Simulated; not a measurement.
# LiPb: energies, forces and stress near the listed structure, part 2 of 2

A set of self-consistent runs on LiPb under moves of single atoms, random distortions, distortions that keep the symmetry, other functionals, to map its energy surface near the listed cell.

DFT PBE, scalar-relativistic, plane waves, PAW. Earlier steps stand in the parts before.

### 6 A change within the space group

The change: strain xx, yy, zz, yz, xz, xy = -3.2, -3.2, -0.2, +0.0, +0.0, +0.0 %.

The input, input.yaml:

```yaml
crystal:
  lattice:
    - [2.4143815199, 1.3939438204, 2.0591015809]
    - [-2.4143815199, 1.3939438204, 2.0591015809]
    - [0.0, -2.7878876409, 2.0591015809]
  atoms:
    - { symbol: Li, position: [0.5, 0.5, 0.5] }
    - { symbol: Pb, position: [0.0, 0.0, 0.0] }
basis:
  ecutwfc: 420
kpoints:
  mp_grid: { grid: [12, 12, 12] }
hamiltonian:
  xc: pbe
scf:
  occupations: { method: gaussian, width: 0.1 }
output:
  forces: true
  stress: true
  eigenvalues: true
  write_density: true
  write_potential: true
  elf: true
  volumetric_format: npy
```

Run with:

```bash
$ dft run input.yaml --threads 1 --pin off --max-ram 1331MiB --backend cpu --events-out ev --progress --plain --runs-dir out
```

The program printed:

```text
Warning: RAYON_NUM_THREADS=1 ignored (pool sized by the plan → 1); use --threads N
Engine: dft, aarch64-unknown-linux-gnu
Pseudopotentials: kind: paw
Pseudopotential: Li, paw, valence charge 3, recommended cutoff 420 eV (normal), Li.paw
Pseudopotential: Pb, paw, valence charge 14, recommended cutoff 420 eV (normal), Pb.paw
Functional definition: PBE
  parameter kappa = 0.804
  parameter beta = 0.06672455060314922
  exchange = pbe_x(kappa = kappa, mu = beta*pi^2/3)
  correlation = pbe_c(beta = beta)
Crystal: 2 atoms, lattice volume = 41.580 Å³
Basis set: ecut = 420 eV, 799 PW (Γ), exchange–correlation on 48×48×48 points (8 copies of the dense FFT grid, shifted against one another)
Bands: 13, of which v1, the nominal top of the filled ones, is band 9 counted from 1 (8 counted from 0)
Symmetry: 12 space group operations
Space group: R-3m (ITA 166), of the structure as read, at distance tolerance 3.5e-5 Å
k-points: 189 of 1728
Non-local potential: Li, projectors of the file, l = 0: 3, l = 1: 2, l = 2: 1
Non-local potential: Pb, projectors of the file, l = 0: 2, l = 1: 2, l = 2: 2, l = 3: 2
PAW form: soft (Blöchl's): semilocal exchange-correlation on the pseudo side does not see the compensation charge
PAW one-centre angular grid: Li, 110 points (default); XC on 64 Gauss nodes
PAW one-centre angular grid: Pb, 590 points (default); XC on 64 Gauss nodes
Initial density: superposition of atomic densities (neutral atoms: chi_scale 0, normalization atom), corrected by the library's trained network
Initial wavefunctions: pseudopotential atomic-orbital guess
Functional: x = pbe(κ = 0.804, μ = 0.2195149727645171), c = pbe(β = 0.06672455060314922)
SCF iter   1: F=—  HF=-12111.595534 eV  |F-HF|=—  |Δ(HF+E_count)|=         —  Δρ=7.98e-4  dr2=1.78e-4  ethr=1.77e-3  ⟨swp⟩=6.0  Hψ=14287  notcnv=0
preconditioner: auto → none  [metal: Δε(μ)=0.004 eV  Ē_g=18.058 eV  σ=0.100 eV  W_gap=0.02  n_scr=6 (ndim 8)  ℏωp=22.3 eV  f_vac=0.000  D(μ)=0.93/eV (n_scr^D=6)  sad-step TF]
SCF iter   2: F=—  HF=-12111.594817 eV  |F-HF|=—  |Δ(HF+E_count)|=   7.18e-4  Δρ=5.19e-4  dr2=6.98e-5  ethr=1.04e-6  ⟨swp⟩=2.3  Hψ=5624  notcnv=0
SCF iter   3: F=—  HF=-12111.594794 eV  |F-HF|=—  |Δ(HF+E_count)|=   2.27e-5  Δρ=1.56e-4  dr2=5.13e-6  ethr=4.11e-7  ⟨swp⟩=2.0  Hψ=3489  notcnv=0
SCF iter   4: F=—  HF=-12111.594799 eV  |F-HF|=—  |Δ(HF+E_count)|=   5.66e-6  Δρ=6.77e-5  dr2=9.93e-7  ethr=3.02e-8  ⟨swp⟩=1.6  Hψ=2796  notcnv=0
SCF iter   5: F=—  HF=-12111.594800 eV  |F-HF|=—  |Δ(HF+E_count)|=   1.00e-6  Δρ=1.90e-5  dr2=1.75e-7  ethr=5.84e-9  ⟨swp⟩=2.2  Hψ=3115  notcnv=0
SCF iter   6: F=-12111.594800 eV  HF=-12111.594800 eV  |F-HF|=3.35e-8  |Δ(HF+E_count)|=   1.40e-8  Δρ=6.08e-6  dr2=3.16e-8  ethr=5.88e-10  ⟨swp⟩=9.9  Hψ=15048  notcnv=0
SCF 1 converged in 6 iterations: F = -12111.594800 eV  dr2 = 3.16e-8
SCF converged after 6 iterations
Free energy (F): -12111.594800 eV
Harris-Foulkes:  -12111.594800 eV  (|F-HF|=3.35e-8)
Internal energy: -12111.590155 eV  (E = F + TS)
E sigma→0 (E₀):  -12111.592478 eV
Entropy (-TS):   -0.004645 eV (-2.323 meV/atom)
Fermi energy:    9.056991 eV
--- Per-component energies (eV) ---
  E_band       = -130.659459
  E_kinetic    = 313.314285
  E_local      = -1201.728190  (includes V_loc(G=0)·N_el)
  E_nonlocal   = 316.275766
  E_hartree    = 469.387871
  E_xc         = -231.852445
  E_vxc        = -146.971672  (∫ρ·V_xc dr)
  E_paw        = -10428.244618  (= ΣΔE_a)
  E_vpaw       = -350.319107  (= ΣTr[D̂ρ^β])
  E_aug_tail   = 0.000065  (compensation charges beyond the density's cutoff)
  E_ewald      = -1348.742890
  E_smearing   = -0.004645  (= −TS)
  E_closure    = -0.000000  (closes the sum)
  Σ components = -12111.594800   (vs F -12111.594800, Δ=0.00e0)
--- Forces (eV/Å), atoms counted from 1 ---
  atom   1  Li     0.00000000     0.00000000    -0.00000000
  atom   2  Pb    -0.00000000    -0.00000000    -0.00000000
  max |Σ_I F_I| component: 1.12e-30 eV/Å
--- Stress (GPa, compression-positive) ---
        4.311827      -0.000000       0.000000
        0.000000       4.311827       0.000000
        0.000000       0.000000       2.777528
  P = ⅓ Tr σ = 3.8004 GPa (38.004 kbar)
--- Band table (eV; the first three rows and the last of 189) ---
  k-point 0: bands = ["-37.6596", "-7.9584", "-7.9584", "-7.6639", "-7.6639", "-7.6558", "-1.8106", "11.2621", "11.2621", "11.5779", "15.0317", "15.6447", "15.6447"]
  k-point 1: bands = ["-37.6595", "-7.9572", "-7.9410", "-7.6703", "-7.6670", "-7.6585", "-1.7367", "10.5225", "11.3645", "11.5910", "15.1554", "15.7038", "16.4801"]
  k-point 2: bands = ["-37.6592", "-7.9539", "-7.8938", "-7.6878", "-7.6824", "-7.6586", "-1.5182", "9.0084", "11.6665", "11.8762", "15.2062", "15.8808", "18.3133"]
  k-point 188: bands = ["-37.6550", "-7.8678", "-7.8678", "-7.8676", "-7.5118", "-7.5118", "3.4907", "8.1072", "8.4917", "8.4917", "11.3027", "11.6420", "11.6420"]
```

Wall time 17 s (1 thread of an Arm CPU, shared host).

The SCF converged, but the job hit its time limit in the analysis after it, so its record is incomplete and it isn't used below.

### 7 Summary of results

The summary covers parts 1 to 2.

```
step                                    case  energy (meV/atom)  pressure (GPa)  largest force (eV/Å)  gap on the mesh (eV)
   2      a random distortion, cell strained               +0.0            -1.5                  0.76                  0.00
   3  random moves and strain, cell strained             -41.7*             6.5                  0.21                  0.00
   4                          one atom moved            timeout                                                            
   5        functional and cell changed: LDA                n/a            -3.7                  0.00                  0.00
   6         a change within the space group            timeout
```

Energies are counted from step 2, with the smearing taken to zero; a star marks another k mesh, which can shift energies by itself, so starred rows don't rank against the others. Other atoms or functionals have another zero of energy (n/a). A gap of 0.00 means none on the mesh at this level.

What this shows: Among the distorted cells of the listed formula and level the largest force, 0.76 eV/Å, comes in step 2, shared by 2 atoms. The distorted cells of the listed formula and level show no gap on the mesh. Spin-orbit coupling is left out for Pb.
